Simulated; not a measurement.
**C₂H₆AlCl₃O: one molecule under many settings**

Aim: run C₂H₆AlCl₃O under a spread of inputs, and see what each costs and gives.

Program: an electronic-structure code, Gaussian basis. Level of theory: the settings change from run to run. These are calculated values, not measurements.

### Step 1. The geometry

An earlier PBE0-D4 in a triple-zeta def2 set relaxation fixed the geometry.

SMILES `C[O+](C)[Al-]([Cl])([Cl])[Cl]`, 13 atoms, charge 0, spin multiplicity 1.

Atoms are counted from 1 here; the program's logs count them from 0.

Bond lengths: C1–O2 1.436 Å, C1–H8 1.091 Å, C1–H9 1.092 Å, C1–H10 1.087 Å, O2–C3 1.436 Å, O2–Al4 1.916 Å, C3–H11 1.091 Å, C3–H12 1.092 Å, C3–H13 1.087 Å, Al4–Cl5 2.107 Å, Al4–Cl6 2.107 Å, Al4–Cl7 2.114 Å. Angles: O2–C1–H8 108.3°, O2–C1–H9 109.6°, O2–C1–H10 107.2°, H8–C1–H9 110.8°, H8–C1–H10 110.4°, H9–C1–H10 110.5°, C1–O2–C3 112.4°, C1–O2–Al4 118.3°, C3–O2–Al4 118.3°, O2–C3–H11 108.3°, O2–C3–H12 109.6°, O2–C3–H13 107.2°, H11–C3–H12 110.8°, H11–C3–H13 110.4°, H12–C3–H13 110.5°, O2–Al4–Cl5 102.6°, O2–Al4–Cl6 102.6°, O2–Al4–Cl7 100.4° and more.

Geometry (Å):

```xyz
13

C     0.0600    0.4178    1.4252
O    -0.3258   -0.0825    0.1352
C    -0.0623   -1.4874   -0.0073
Al   -0.0735    1.0488   -1.3907
Cl   -1.1063    0.0138   -2.9079
Cl   -0.9248    2.8702   -0.7599
Cl    2.0352    1.0269   -1.5397
H    -0.4831   -0.1429    2.1867
H     1.1381    0.3036    1.5544
H    -0.2183    1.4682    1.4580
H    -0.6035   -2.0188    0.7763
H     1.0115   -1.6680    0.0719
H    -0.4271   -1.7842   -0.9874
```

### Step 2. SVWN5/def2-SVPD

File in.yaml:

```yaml
crystal:
  periodic: [false, false, false]
  atoms:
    - {symbol: C, position_ang: [0.059992, 0.417789, 1.425210]}
    - {symbol: O, position_ang: [-0.325813, -0.082540, 0.135192]}
    - {symbol: C, position_ang: [-0.062328, -1.487383, -0.007280]}
    - {symbol: Al, position_ang: [-0.073481, 1.048843, -1.390705]}
    - {symbol: Cl, position_ang: [-1.106335, 0.013800, -2.907925]}
    - {symbol: Cl, position_ang: [-0.924781, 2.870209, -0.759853]}
    - {symbol: Cl, position_ang: [2.035213, 1.026887, -1.539701]}
    - {symbol: H, position_ang: [-0.483104, -0.142905, 2.186708]}
    - {symbol: H, position_ang: [1.138101, 0.303578, 1.554361]}
    - {symbol: H, position_ang: [-0.218264, 1.468204, 1.458022]}
    - {symbol: H, position_ang: [-0.603480, -2.018755, 0.776308]}
    - {symbol: H, position_ang: [1.011522, -1.668006, 0.071879]}
    - {symbol: H, position_ang: [-0.427142, -1.784220, -0.987415]}
basis:
  gaussian: {orbitals: def2-SVPD}
hamiltonian: {xc: {name: SVWN5}}
output: {forces: true}
```

Started as:

```sh
$ dft run in.yaml --threads 4 --pin off --events-out ev --progress --plain --max-ram 11315MiB
```

What it wrote (excerpt; [...] marks lines left out):

```text
Functional definition: SVWN5
  name "SVWN5"
  cite "Dirac, Proc. Camb. Phil. Soc. 26, 376 (1930) doi:10.1017/S0305004100016108"
  cite "Slater, Phys. Rev. 81, 385 (1951) doi:10.1103/PhysRev.81.385"
  cite "Vosko, Wilk & Nusair, Can. J. Phys. 58, 1200 (1980) doi:10.1139/p80-159"
[...]
1964 factors; their error is unknown
[...]
mean field -48189.70181994 eV, -1770.9388777299 hartree, gradient 3.7e-5 eV, S^2 0.000000; 0 other end points of the search recorded, 0 dependent functions left out
[...]
reference -48189.70187261 eV, -1770.9388796652 hartree; 45, 45 occupied and 171, 171 virtual orbitals, 1964 factors
Total energy: -48189.70187261 eV, -1770.9388796652 hartree
Atom 0 at     0.059992     0.417789     1.425210 Å, force    -0.239027    -0.309394    -0.773792 eV/Å
Atom 1 at    -0.325813    -0.082540     0.135192 Å, force     0.150293    -0.167368     0.209823 eV/Å
Atom 2 at    -0.062328    -1.487383    -0.007280 Å, force    -0.164834     0.845849     0.094881 eV/Å
Atom 3 at    -0.073481     1.048843    -1.390705 Å, force    -0.023649    -0.056075     0.076547 eV/Å
Atom 4 at    -1.106335     0.013800    -2.907925 Å, force    -0.031535    -0.110680    -0.016319 eV/Å
Atom 5 at    -0.924781     2.870209    -0.759853 Å, force    -0.021327     0.048591     0.103379 eV/Å
Atom 6 at     2.035213     1.026887    -1.539701 Å, force     0.081434    -0.038918     0.044861 eV/Å
Atom 7 at    -0.483104    -0.142905     2.186708 Å, force    -0.303065    -0.321025     0.404687 eV/Å
Atom 8 at     1.138101     0.303578     1.554361 Å, force     0.625563    -0.065550     0.041736 eV/Å
Atom 9 at    -0.218264     1.468204     1.458022 Å, force    -0.173916     0.659007    -0.031537 eV/Å
Atom 10 at    -0.603480    -2.018755     0.776308 Å, force    -0.300042    -0.274900     0.439385 eV/Å
Atom 11 at     1.011522    -1.668006     0.071879 Å, force     0.625080    -0.073190     0.035976 eV/Å
Atom 12 at    -0.427142    -1.784220    -0.987415 Å, force    -0.224976    -0.136347    -0.629628 eV/Å
Dipole moment:    -0.006253    -0.778745     1.035966 e Å
```

Run time: 2.4 s. Hardware: 4 threads of Arm Neoverse V2, shared host.

Largest force 0.867 eV/Å, dipole 6.23 D.

### Step 3. CAM-B3LYP/def2-SVPD

This run has high accuracy.

Edit in.yaml of step 2 so:

```diff
@@ -18,3 +18,3 @@
   gaussian: {orbitals: def2-SVPD}
-hamiltonian: {xc: {name: SVWN5}}
-output: {forces: true}
+hamiltonian: {xc: {name: CAM-B3LYP}}
+accuracy: high
```

The command is unchanged.

What it wrote (excerpt; [...] marks lines left out):

```text
Functional definition: CAM-B3LYP
  name "CAM-B3LYP"
  cite "Yanai, Tew & Handy, Chem. Phys. Lett. 393, 51 (2004) doi:10.1016/j.cplett.2004.06.011"
  cite "Iikura, Tsuneda, Yanai & Hirao, J. Chem. Phys. 115, 3540 (2001) doi:10.1063/1.1383587"
  cite "Becke, Phys. Rev. A 38, 3098 (1988) doi:10.1103/PhysRevA.38.3098"
  cite "Lee, Yang & Parr, Phys. Rev. B 37, 785 (1988) doi:10.1103/PhysRevB.37.785"
  cite "Vosko, Wilk & Nusair, Can. J. Phys. 58, 1200 (1980) doi:10.1139/p80-159"
[...]
  # Exact exchange under (alpha + beta erf(omega r))/r, Becke's under what is left of 1/r.
[...]
4215 factors; integrals over basis functions are off by at most 4.1e-9 eV
905 factors; integrals over basis functions are off by at most 2.1e-9 eV
[...]
mean field -48373.59040881 eV, -1777.6966587266 hartree, gradient 5.6e-8 eV, S^2 0.000000; 0 other end points of the search recorded, 0 dependent functions left out
reference -48373.59043103 eV, -1777.6966595432 hartree; 45, 45 occupied and 171, 171 virtual orbitals, 4215 factors
Total energy: -48373.59043103 eV, -1777.6966595432 hartree
```

It took 20 s on 4 threads of Arm Neoverse V2, shared host; peak memory 2.1 GiB.

### Step 4. CAM-B3LYP/cc-pVDZ

This run has atoms shaken by 0.08 Å, D3(BJ) dispersion.

File in.yaml:

```yaml
crystal:
  periodic: [false, false, false]
  atoms:
    - {symbol: C, position_ang: [0.031852, 0.424076, 1.371458]}
    - {symbol: O, position_ang: [-0.325223, -0.097695, -0.020274]}
    - {symbol: C, position_ang: [-0.025037, -1.497514, 0.099840]}
    - {symbol: Al, position_ang: [-0.129124, 1.109477, -1.487064]}
    - {symbol: Cl, position_ang: [-1.100921, -0.013356, -2.852548]}
    - {symbol: Cl, position_ang: [-0.831740, 2.881557, -0.757200]}
    - {symbol: Cl, position_ang: [2.137443, 0.910297, -1.640382]}
    - {symbol: H, position_ang: [-0.463283, -0.114477, 2.055989]}
    - {symbol: H, position_ang: [1.111910, 0.169214, 1.486506]}
    - {symbol: H, position_ang: [-0.231016, 1.468026, 1.585141]}
    - {symbol: H, position_ang: [-0.674463, -1.860566, 0.819066]}
    - {symbol: H, position_ang: [0.983603, -1.609521, 0.075148]}
    - {symbol: H, position_ang: [-0.418093, -1.744236, -1.033886]}
basis:
  gaussian: {orbitals: cc-pVDZ}
hamiltonian: {xc: {name: CAM-B3LYP}, dispersion: d3bj}
```

The command is unchanged.

What it wrote (excerpt; [...] marks lines left out):

```text
Functional definition: CAM-B3LYP
  name "CAM-B3LYP"
  cite "Yanai, Tew & Handy, Chem. Phys. Lett. 393, 51 (2004) doi:10.1016/j.cplett.2004.06.011"
  cite "Iikura, Tsuneda, Yanai & Hirao, J. Chem. Phys. 115, 3540 (2001) doi:10.1063/1.1383587"
  cite "Becke, Phys. Rev. A 38, 3098 (1988) doi:10.1103/PhysRevA.38.3098"
  cite "Lee, Yang & Parr, Phys. Rev. B 37, 785 (1988) doi:10.1103/PhysRevB.37.785"
  cite "Vosko, Wilk & Nusair, Can. J. Phys. 58, 1200 (1980) doi:10.1139/p80-159"
[...]
  # Exact exchange under (alpha + beta erf(omega r))/r, Becke's under what is left of 1/r.
[...]
1412 factors; integrals over basis functions are off by at most 1.1e-3 eV
475 factors; integrals over basis functions are off by at most 6.5e-6 eV
[...]
mean field -48388.21162692 eV, -1778.2339785813 hartree, gradient 4.9e-5 eV, S^2 0.000000; 0 other end points of the search recorded, 0 dependent functions left out
reference -48388.21176981 eV, -1778.2339838325 hartree; 45, 45 occupied and 99, 99 virtual orbitals, 1412 factors
Total energy: -48388.58904649 eV, -1778.2478484947 hartree
```

It took 2.5 s on 4 threads of Arm Neoverse V2, shared host.

### Step 5. r2SCAN/ANO-RCC-VTZP

This run has rVV10 dispersion, high accuracy.

File in.yaml:

```yaml
crystal:
  periodic: [false, false, false]
  atoms:
    - {symbol: C, position_ang: [0.059992, 0.417789, 1.425210]}
    - {symbol: O, position_ang: [-0.325813, -0.082540, 0.135192]}
    - {symbol: C, position_ang: [-0.062328, -1.487383, -0.007280]}
    - {symbol: Al, position_ang: [-0.073481, 1.048843, -1.390705]}
    - {symbol: Cl, position_ang: [-1.106335, 0.013800, -2.907925]}
    - {symbol: Cl, position_ang: [-0.924781, 2.870209, -0.759853]}
    - {symbol: Cl, position_ang: [2.035213, 1.026887, -1.539701]}
    - {symbol: H, position_ang: [-0.483104, -0.142905, 2.186708]}
    - {symbol: H, position_ang: [1.138101, 0.303578, 1.554361]}
    - {symbol: H, position_ang: [-0.218264, 1.468204, 1.458022]}
    - {symbol: H, position_ang: [-0.603480, -2.018755, 0.776308]}
    - {symbol: H, position_ang: [1.011522, -1.668006, 0.071879]}
    - {symbol: H, position_ang: [-0.427142, -1.784220, -0.987415]}
basis:
  gaussian: {orbitals: ANO-RCC-VTZP}
hamiltonian: {xc: {name: r2SCAN}, dispersion: rvv10}
accuracy: high
```

Launched as before.

What it wrote (excerpt; [...] marks lines left out):

```text
Functional definition: r2SCAN+rVV10
  name "r2SCAN+rVV10"
  cite "Furness, Kaplan, Ning, Perdew & Sun, J. Phys. Chem. Lett. 11, 8208 (2020) doi:10.1021/acs.jpclett.0c02405"
  cite "Furness, Kaplan, Ning, Perdew & Sun, J. Phys. Chem. Lett. 11, 9248 (2020) doi:10.1021/acs.jpclett.0c03077"
  cite "Vydrov & Van Voorhis, J. Chem. Phys. 133, 244103 (2010) doi:10.1063/1.3521275"
  cite "Sabatini, Gorni & de Gironcoli, Phys. Rev. B 87, 041108(R) (2013) doi:10.1103/PhysRevB.87.041108"
  cite "Ning et al., Phys. Rev. B 106, 075422 (2022) doi:10.1103/PhysRevB.106.075422"
  parent "r2scan"
[...]
5863 factors; integrals over basis functions are off by at most 3.8e-9 eV
[...]
mean field -48515.31726615 eV, -1782.9050246679 hartree, gradient 6.5e-8 eV, S^2 0.000000; 0 other end points of the search recorded, 0 dependent functions left out
reference -48515.31726815 eV, -1782.9050247414 hartree; 45, 45 occupied and 265, 265 virtual orbitals, 5863 factors
Total energy: -48515.31726815 eV, -1782.9050247414 hartree
Relativity: scalar
```

Wall time 2.9 min (4 threads of Arm Neoverse V2, shared host); peak memory 3.9 GiB.

### Step 6. wPBEh/def2-mTZVPP

This run has charge -1, multiplicity 2, finite nuclei.

Edit in.yaml of step 5 so:

```diff
@@ -17,4 +17,6 @@
 basis:
-  gaussian: {orbitals: ANO-RCC-VTZP}
-hamiltonian: {xc: {name: r2SCAN}, dispersion: rvv10}
-accuracy: high
+  gaussian: {orbitals: def2-mTZVPP, nuclear_model: gaussian}
+total_charge: -1
+magnetization: {spin_polarized: true, initial_magnetization: 1}
+hamiltonian: {xc: {name: wPBEh}}
+output: {forces: true}
```

Same command.

What it wrote (excerpt; [...] marks lines left out):

```text
Functional definition: wPBEh
  name "wPBEh"
  cite "Heyd, Scuseria & Ernzerhof, J. Chem. Phys. 118, 8207 (2003) doi:10.1063/1.1564060"
  cite "Krukau, Vydrov, Izmaylov & Scuseria, J. Chem. Phys. 125, 224106 (2006) doi:10.1063/1.2404663"
  cite "Heyd & Scuseria, J. Chem. Phys. 120, 7274 (2004) doi:10.1063/1.1668634"
  cite "Ernzerhof & Perdew, J. Chem. Phys. 109, 3313 (1998) doi:10.1063/1.476928"
  cite "Perdew, Burke & Ernzerhof, Phys. Rev. Lett. 77, 3865 (1996) doi:10.1103/PhysRevLett.77.3865"
  parent pbe
[...]
1772 factors; integrals over basis functions are off by at most 1.2e-3 eV
124 factors; integrals over basis functions are off by at most 2.5e-7 eV
[...]
mean field -48372.91503765 eV, -1777.6718392943 hartree, gradient 3.9e-5 eV, S^2 0.751131; 3 other end points of the search recorded, 0 dependent functions left out
[...]
Atom 3 at    -0.073481     1.048843    -1.390705 Å, force    -0.096315    -0.242057     0.329903 eV/Å
Atom 4 at    -1.106335     0.013800    -2.907925 Å, force    -0.841846    -0.720542    -1.416075 eV/Å
Atom 5 at    -0.924781     2.870209    -0.759853 Å, force    -0.692959     1.622715     0.346167 eV/Å
Atom 6 at     2.035213     1.026887    -1.539701 Å, force     1.629960     0.050987    -0.205659 eV/Å
Atom 7 at    -0.483104    -0.142905     2.186708 Å, force    -0.055669    -0.119093     0.038416 eV/Å
Atom 8 at     1.138101     0.303578     1.554361 Å, force     0.099065    -0.041898    -0.011571 eV/Å
Atom 9 at    -0.218264     1.468204     1.458022 Å, force    -0.008440     0.046494    -0.056001 eV/Å
Atom 10 at    -0.603480    -2.018755     0.776308 Å, force    -0.047979     0.000413     0.128270 eV/Å
Atom 11 at     1.011522    -1.668006     0.071879 Å, force     0.102768     0.014501     0.030785 eV/Å
Atom 12 at    -0.427142    -1.784220    -0.987415 Å, force    -0.008762     0.041568    -0.059698 eV/Å
Dipole moment:     0.029927    -0.501855     0.664769 e Å
```

It took 16 s on 4 threads of Arm Neoverse V2, shared host; peak memory 0.99 GiB.

Largest force 1.993 eV/Å, ⟨S²⟩ 0.751.

(Part 1 of 2 ends here.)
